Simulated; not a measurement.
# SnO₂: a line through a two-coordinate scan, part 3 of 3

One line of a two-coordinate grid on SnO2 (Fd-3m, No. 227; 12 atoms in the cell): shift of Sn1 along [0 0 1] is varied, at shift of Sn1 along [1 0 0] = −0.352 Å.

DFT LDA, scalar-relativistic, plane waves, PAW. Earlier steps stand in the parts before.

### Step 8. Changing settings: xc rpbe, ecutwfc left out

The input, input.yaml:

```yaml
crystal:
  lattice:
    - [0.0, 4.4289551266, 4.4289551266]
    - [4.4289551266, 0.0, 4.4289551266]
    - [4.4289551266, 4.4289551266, 0.0]
  atoms:
    - { symbol: Sn, position: [0.1846077387, 0.1051307538, 0.5653922613] }
    - { symbol: Sn, position: [0.625, 0.125, 0.125] }
    - { symbol: Sn, position: [0.125, 0.625, 0.125] }
    - { symbol: Sn, position: [0.125, 0.125, 0.125] }
    - { symbol: O, position: [0.8907311159, 0.8907311159, 0.8907311159] }
    - { symbol: O, position: [0.8907311159, 0.3278066522, 0.8907311159] }
    - { symbol: O, position: [0.8907311159, 0.8907311159, 0.3278066522] }
    - { symbol: O, position: [0.3278066522, 0.8907311159, 0.8907311159] }
    - { symbol: O, position: [0.9221933478, 0.3592688841, 0.3592688841] }
    - { symbol: O, position: [0.3592688841, 0.3592688841, 0.9221933478] }
    - { symbol: O, position: [0.3592688841, 0.9221933478, 0.3592688841] }
    - { symbol: O, position: [0.3592688841, 0.3592688841, 0.3592688841] }
kpoints:
  mp_grid: { grid: [6, 6, 6] }
hamiltonian:
  xc: rpbe
  pseudopotentials: { kind: paw, paw: { folder: soft_1 } }
scf:
  occupations: { method: gaussian, width: 0.05 }
output:
  forces: true
  eigenvalues: true
  stress: true
```

The run is started by

```bash
$ dft run input.yaml --threads 4 --pin off --max-ram 8192MiB --backend cpu --events-out ev --progress --plain --runs-dir out
```

Output:

```text
Warning: RAYON_NUM_THREADS=4 ignored (pool sized by the plan → 4); use --threads N
Engine: dft, x86_64-unknown-linux-gnu
Pseudopotentials: kind: paw
Pseudopotential: Sn, paw, valence charge 14, recommended cutoff 420 eV (normal), <dir>
Pseudopotential: O, paw, valence charge 6, recommended cutoff 420 eV (normal), <dir>
Functional definition: RPBE
  parameter kappa = 0.804
  parameter beta = 0.06672455060314922
  exchange = rpbe_x(kappa = kappa, mu = beta*pi^2/3)
  correlation = pbe_c(beta = beta)
Crystal: 12 atoms, lattice volume = 173.754 Å³
Basis set: ecut = 420 eV, 3479 PW (Γ), exchange–correlation on 90×90×90 points (8 copies of the dense FFT grid, shifted against one another)
Bands: 64, of which v1, the nominal top of the filled ones, is band 52 counted from 1 (51 counted from 0)
Symmetry: 1 space group operations
Space group: P1 (ITA 1), of the structure as read, at distance tolerance 5.6e-5 Å
k-points: 112 of 216 (time reversal used)
Non-local potential: Sn, projectors of the file, l = 0: 2, l = 1: 2, l = 2: 2, l = 3: 1
Non-local potential: O, projectors of the file, l = 0: 2, l = 1: 2, l = 2: 1
PAW form: soft (Blöchl's): semilocal exchange-correlation on the pseudo side does not see the compensation charge
PAW frozen core: Sn, regenerated for the run's functional, and the local potential with it (the file was generated under x = pbe(κ = 0.804, μ = 0.2195149727645171), c = pbe(β = 0.06672455060314922))
PAW frozen core: O, regenerated for the run's functional, and the local potential with it (the file was generated under x = pbe(κ = 0.804, μ = 0.2195149727645171), c = pbe(β = 0.06672455060314922))
PAW one-centre angular grid: Sn, 590 points (default); XC on 64 Gauss nodes
PAW one-centre angular grid: O, 110 points (default); XC on 64 Gauss nodes
Initial density: superposition of atomic densities (chi_scale 0.1, normalization cell, long waves kept (reshape's long-wave potential 0.16 eV rms))
Initial wavefunctions: pseudopotential atomic-orbital guess
Functional: x = rpbe, c = pbe(β = 0.06672455060314922)
SCF iter   1: F=—  HF=-28681.012711 eV  |F-HF|=—  |Δ(HF+E_count)|=         —  Δρ=6.91e-2  dr2=7.39e0  ethr=3.10e-3  ⟨swp⟩=6.4  Hψ=29847  notcnv=0  defer=99
preconditioner: auto → Resta (q_TF=auto, 2.505 Å⁻¹)  ε∞=3.1  [insulator: Δε(μ)=1.853 eV  Ē_g=19.782 eV  σ=0.050 eV  W_gap=1.00  n_scr=58 (ndim 8)  ℏωp=28.7 eV  f_vac=0.140  D(μ)=0.00/eV (n_scr^D=0)  ε∞_Penn≈3.1]
SCF iter   2: F=—  HF=-28679.460517 eV  |F-HF|=—  |Δ(HF+E_count)|=    1.55e0  Δρ=3.35e-2  dr2=1.47e0  ethr=3.10e-3  ⟨swp⟩=2.4  Hψ=14803  notcnv=0  defer=696
SCF iter   3: F=—  HF=-28679.310874 eV  |F-HF|=—  |Δ(HF+E_count)|=   1.50e-1  Δρ=1.19e-2  dr2=2.79e-1  ethr=1.42e-3  ⟨swp⟩=3.0  Hψ=12950  notcnv=0  defer=248
automatic band count: iteration 3 solves 60 bands in place of 64: the levels show a gap, and the empty bands left out lie too high to hold charge; the band table lists the bands solved (type scf.n_extra_bands for more)
SCF iter   4: F=—  HF=-28679.313460 eV  |F-HF|=—  |Δ(HF+E_count)|=   2.59e-3  Δρ=5.10e-3  dr2=3.89e-2  ethr=2.68e-4  ⟨swp⟩=2.6  Hψ=10185  notcnv=0  defer=248
SCF iter   5: F=—  HF=-28679.324289 eV  |F-HF|=—  |Δ(HF+E_count)|=   1.08e-2  Δρ=2.67e-3  dr2=1.06e-2  ethr=3.74e-5  ⟨swp⟩=2.0  Hψ=11347  notcnv=0  defer=244
SCF iter   6: F=—  HF=-28679.328131 eV  |F-HF|=—  |Δ(HF+E_count)|=   3.84e-3  Δρ=7.91e-4  dr2=9.08e-4  ethr=1.02e-5  ⟨swp⟩=2.0  Hψ=9798  notcnv=0  defer=244
SCF iter   7: F=—  HF=-28679.330198 eV  |F-HF|=—  |Δ(HF+E_count)|=   2.07e-3  Δρ=5.44e-4  dr2=4.24e-4  ethr=8.73e-7  ⟨swp⟩=2.8  Hψ=11985  notcnv=0  defer=244
SCF iter   8: F=—  HF=-28679.330261 eV  |F-HF|=—  |Δ(HF+E_count)|=   6.31e-5  Δρ=9.16e-5  dr2=1.32e-5  ethr=4.08e-7  ⟨swp⟩=2.0  Hψ=9246  notcnv=0  defer=244
SCF iter   9: F=—  HF=-28679.330403 eV  |F-HF|=—  |Δ(HF+E_count)|=   1.41e-4  Δρ=8.13e-5  dr2=1.00e-5  ethr=1.27e-8  ⟨swp⟩=3.8  Hψ=15716  notcnv=0  defer=244
SCF iter  10: F=—  HF=-28679.330403 eV  |F-HF|=—  |Δ(HF+E_count)|=   3.65e-7  Δρ=2.51e-5  dr2=9.05e-7  ethr=9.66e-9  ⟨swp⟩=2.0  Hψ=9545  notcnv=0  defer=244
SCF iter  11: F=-28679.330405 eV  HF=-28679.330405 eV  |F-HF|=1.67e-7  |Δ(HF+E_count)|=   1.55e-6  Δρ=6.51e-6  dr2=7.24e-8  ethr=9.62e-11  ⟨swp⟩=14.2  Hψ=37036  notcnv=0
SCF 1 converged in 11 iterations: F = -28679.330405 eV  dr2 = 7.24e-8
SCF converged after 11 iterations
Free energy (F): -28679.330405 eV
Harris-Foulkes:  -28679.330405 eV  (|F-HF|=1.67e-7)
Internal energy: -28679.330405 eV  (E = F + TS)
E sigma→0 (E₀):  -28679.330405 eV
Fermi energy:    7.601540 eV
--- Per-component energies (eV) ---
  E_band       = -543.778086
  E_kinetic    = 2043.298211
  E_local      = -9537.309972  (includes V_loc(G=0)·N_el)
  E_nonlocal   = 993.667224
  E_hartree    = 4333.510731
  E_xc         = -1079.728456
  E_vxc        = -1053.561264  (∫ρ·V_xc dr)
  E_paw        = -18842.259029  (= ΣΔE_a)
  E_vpaw       = -1656.904342  (= ΣTr[D̂ρ^β])
  E_aug_tail   = 0.007348  (compensation charges beyond the density's cutoff)
  E_ewald      = -6590.454391
  E_core_change = -0.062071  (= ΣΔE_core)
  E_smearing   = -0.000000  (= −TS)
  E_closure    = 0.000000  (closes the sum)
  Σ components = -28679.330405   (vs F -28679.330405, Δ=0.00e0)
--- Forces (eV/Å), atoms counted from 1 ---
  atom   1  Sn    14.48873709     3.33832101    -6.36631664
  atom   2  Sn    -3.04546141     0.00213108     4.21050344
  atom   3  Sn     0.35677449    -1.63296117     0.54247794
  atom   4  Sn    -1.14972361    -3.36658192    -0.21028743
  atom   5  O     -0.72645460    -0.23020679     0.03356069
  atom   6  O     -0.06129810    -0.08568892     0.30171286
  atom   7  O      0.62597973     0.86715416    -0.75736966
  atom   8  O     -0.85222530     0.39873463     0.59833522
  atom   9  O      0.12187273    -0.01222587    -0.41359832
  atom  10  O     -0.45371119    -0.09496029     0.26988024
  atom  11  O     -9.80396285     0.16066685    -0.81715018
  atom  12  O      0.49947637     0.65569538     2.60821479
  max |Σ_I F_I| component: 7.81e-5 eV/Å
--- Stress (GPa, compression-positive) ---
       26.525889       1.272868       0.396347
        1.272870      12.195856       0.279308
        0.396347       0.279309      16.315494
  P = ⅓ Tr σ = 18.3457 GPa (183.457 kbar)
--- Band table (eV; the first three rows and the last of 112) ---
  k-point 0: bands = ["-15.9547", "-14.9233", "-14.6948", "-14.2657", "-14.0279", "-13.9717", "-13.8591", "-13.8038", "-13.6890", "-13.6714", "-13.6523", "-13.6238", "-13.5851", "-13.5649", "-13.5520", "-13.4638", "-13.4298", "-13.4175", "-13.3942", "-13.3687", "-12.5704", "-11.0813", "-10.6198", "-10.5194", "-10.4396", "-8.8943", "-8.7871", "-8.5532", "-0.7091", "-0.4474", "-0.3426", "1.1276", "1.1729", "1.3812", "2.5667", "3.2471", "3.4245", "3.4796", "3.5976", "3.7829", "3.9333", "4.7845", "5.2229", "5.3967", "5.4812", "5.5114", "5.7423", "5.8839", "5.9934", "6.2254", "6.4925", "6.9015", "8.3015", "11.8690", "11.9223", "11.9451", "12.3499", "12.5470", "12.8087", "15.1316"]
  k-point 1: bands = ["-15.9441", "-14.8959", "-14.6844", "-14.2450", "-14.0308", "-13.9934", "-13.8657", "-13.8209", "-13.6937", "-13.6779", "-13.6599", "-13.6233", "-13.6033", "-13.5671", "-13.5531", "-13.4641", "-13.4469", "-13.4280", "-13.3947", "-13.3693", "-12.5537", "-11.1002", "-10.6888", "-10.4182", "-10.3413", "-8.9545", "-8.8037", "-8.6009", "-0.6295", "-0.3652", "-0.2794", "1.1559", "1.2872", "1.4783", "2.5620", "3.1976", "3.3135", "3.4450", "3.5925", "3.6619", "3.9215", "4.7581", "5.1464", "5.3356", "5.3848", "5.4369", "5.6525", "5.8253", "5.8819", "6.1201", "6.4689", "6.8896", "8.7248", "11.9143", "11.9929", "12.0395", "12.4338", "12.7977", "13.0841", "15.2019"]
  k-point 2: bands = ["-15.9222", "-14.8371", "-14.6560", "-14.2034", "-14.0602", "-14.0363", "-13.9096", "-13.8162", "-13.7062", "-13.6981", "-13.6747", "-13.6318", "-13.6190", "-13.5699", "-13.5560", "-13.4781", "-13.4623", "-13.4507", "-13.3946", "-13.3699", "-12.5183", "-11.1524", "-10.7796", "-10.2085", "-10.1252", "-9.1559", "-8.8732", "-8.6451", "-0.4911", "-0.2645", "-0.0096", "1.2399", "1.5393", "1.6866", "2.4044", "3.0264", "3.1580", "3.2667", "3.5346", "3.6482", "3.9353", "4.6881", "4.8582", "5.0757", "5.2322", "5.3400", "5.5913", "5.7028", "5.7747", "5.9469", "6.4311", "6.8653", "9.5619", "11.7515", "12.1659", "12.2520", "12.5408", "13.5531", "13.7577", "15.4164"]
  k-point 111: bands = ["-15.9157", "-14.8952", "-14.3910", "-14.1539", "-14.1009", "-14.0423", "-13.9222", "-13.8411", "-13.7939", "-13.7336", "-13.6377", "-13.6228", "-13.6012", "-13.5826", "-13.5673", "-13.5589", "-13.5097", "-13.4922", "-13.4262", "-13.4038", "-12.4691", "-11.2694", "-10.5703", "-10.1083", "-9.8068", "-9.5509", "-8.9852", "-8.6094", "-0.3762", "-0.2829", "0.2870", "1.1482", "1.6958", "1.7271", "2.3961", "2.8478", "2.9996", "3.4073", "3.5917", "3.8220", "3.8634", "4.3472", "4.5348", "4.7970", "5.1500", "5.4833", "5.6398", "5.7624", "5.7893", "6.1488", "6.2010", "6.7247", "9.9354", "11.6968", "12.2717", "12.2905", "12.7535", "14.2792", "14.3261", "15.5678"]
```

Run time: 40 s. Hardware: 4 threads of AMD EPYC 7R43 (Zen 3), shared host; peak memory 1.1 GiB.

```tsv
run	ending	energy change	pressure (GPa)	gap (eV)	force (eV/Å)	cycles	time
step 7	converged	-	5.8	1.14	15.20	12	39 s
variant	converged	not comparable	18.3	1.40	16.17	11	40 s
```

After a change of functional the difference of the totals has no physical meaning; the pressure goes from 5.8 to 18.3 GPa, the gap on the mesh goes from 1.14 to 1.40 eV and the largest force goes from 15.20 to 16.17 eV/Å. At this fixed cell a higher pressure means that this functional prefers a larger volume than the reference.

### Step 9. Point (−0.352 Å, 0.352 Å)

The input, input.yaml:

```yaml
crystal:
  lattice:
    - [0.0, 4.4289551266, 4.4289551266]
    - [4.4289551266, 0.0, 4.4289551266]
    - [4.4289551266, 4.4289551266, 0.0]
  atoms:
    - { symbol: Sn, position: [0.204476985, 0.125, 0.545523015] }
    - { symbol: Sn, position: [0.625, 0.125, 0.125] }
    - { symbol: Sn, position: [0.125, 0.625, 0.125] }
    - { symbol: Sn, position: [0.125, 0.125, 0.125] }
    - { symbol: O, position: [0.8907311159, 0.8907311159, 0.8907311159] }
    - { symbol: O, position: [0.8907311159, 0.3278066522, 0.8907311159] }
    - { symbol: O, position: [0.8907311159, 0.8907311159, 0.3278066522] }
    - { symbol: O, position: [0.3278066522, 0.8907311159, 0.8907311159] }
    - { symbol: O, position: [0.9221933478, 0.3592688841, 0.3592688841] }
    - { symbol: O, position: [0.3592688841, 0.3592688841, 0.9221933478] }
    - { symbol: O, position: [0.3592688841, 0.9221933478, 0.3592688841] }
    - { symbol: O, position: [0.3592688841, 0.3592688841, 0.3592688841] }
basis:
  ecutwfc: 420
kpoints:
  mp_grid: { grid: [6, 6, 6] }
hamiltonian:
  xc: lda
  pseudopotentials: { kind: paw, paw: { folder: soft_1 } }
scf:
  occupations: { method: gaussian, width: 0.05 }
output:
  forces: true
  stress: true
  eigenvalues: true
```

The run is started by

```bash
$ dft run input.yaml --threads 4 --pin off --max-ram 8192MiB --backend cpu --events-out ev --progress --plain --runs-dir out
```

Output, cut to the lines that bear on the results:

```text
Warning: <dir> the record states the generating functional pbe (its physics header spells it `PBE`), which answers neither for hamiltonian.xc's functional nor for the lda family's — results may be inconsistent (PPs are generated against a specific XC)
[...]
Warning: RAYON_NUM_THREADS=4 ignored (pool sized by the plan → 4); use --threads N
[...]
Pseudopotentials: kind: paw
Pseudopotential: Sn, paw, valence charge 14, recommended cutoff 420 eV (normal), <dir>
Pseudopotential: O, paw, valence charge 6, recommended cutoff 420 eV (normal), <dir>
Functional definition: SPW92
[...]
  atom   2  Sn    -4.97484695     0.01364413     4.97484695
  atom   3  Sn     0.39158835    -3.15940504     1.05552667
  atom   4  Sn    -1.05552667    -3.15940504    -0.39158835
  atom   5  O      0.05511393     0.47210142     0.14932620
  atom   6  O     -0.14932620     0.47210142    -0.05511393
  atom   7  O      0.27243223     0.44887707    -0.27243223
  atom   8  O     -0.33918664    -0.03977606     0.33918664
[...]
--- Stress (GPa, compression-positive) ---
       14.164724       0.620091       2.054840
        0.620092      -0.046412      -0.620092
        2.054840      -0.620091      14.164724
  P = ⅓ Tr σ = 9.4277 GPa (94.277 kbar)
--- Band table (eV; the first three rows and the last of 68) ---
[...]
```

Wall time 18 s (4 threads of AMD EPYC 7R43 (Zen 3), shared host); peak memory 0.85 GiB.

On the map this point reads 4.1 eV.

### Step 10. What came out

What follows sums up all 3 parts.

```
shift of Sn1 along [0 0 1] (Å)  step  energy (eV)  slope (eV per Å)  pressure (GPa)  band gap on the k-mesh (eV)  largest force on an atom (eV/Å)
                        −0.880     –         18.4               −72            28.3                         0.15                               78
                        −0.704     –          9.1               −37            15.5                         0.49                               39
                        −0.528     –          4.4               −18             8.3                         0.93                               18
                        −0.352     3          2.4                −7             4.6                         1.35                                9
                        −0.176     5          1.7                −1             3.5                         1.41                               11
                         0.000     6          1.9                 2             4.0                         1.33                               13
                         0.176     7          2.6                 6             5.8                         1.14                               15
                         0.352     9          4.1                13             9.4                         0.82                               19
                         0.528     –          7.6                28            16.0                         0.45                               30
                         0.704     –         14.7                55            26.7                         0.14                               56
```

Energies count from the relaxed crystal. Rows without a step come from runs not printed here or follow by symmetry. Slopes come from the forces (and the stress, where the cell changes), not from differences of energies.

```tsv
run	outcome
step 4, run with mp_grid.shift [0.5, 0.5, 0.5], lower_state_search standard, dr2_threshold 1.0e-08, ecutwfc left out (against step 3)	0.0 meV/atom; the gap on the mesh goes from 1.35 to 1.49 eV
step 8, run with xc rpbe, ecutwfc left out (against step 7)	converged; the pressure goes from 5.8 to 18.3 GPa; the gap on the mesh goes from 1.14 to 1.40 eV
```

What this shows: The lowest point of the line is at −0.176 Å, 1.7 eV from the zero. Energies and slopes round the minimum, fitted together, put the minimum at −0.1250 Å, with a curvature of about 20 eV per Å². The highest point computed, at −0.880 Å, lies 16.6 eV above the lowest. This is one cut through a surface in two coordinates; the map's lowest point lies off it. The host is rigid and the atom is kept to this plane, so wells and barriers of the map are not those of diffusion. The gap on the mesh closes on part of the grid. Where forces pass 15 eV/Å atoms stand far too close, the PAW spheres overlap strongly and those numbers are rough.

These are semilocal Kohn-Sham gaps, which aren't the measured quantity. Such gaps usually fall short of the measured ones.
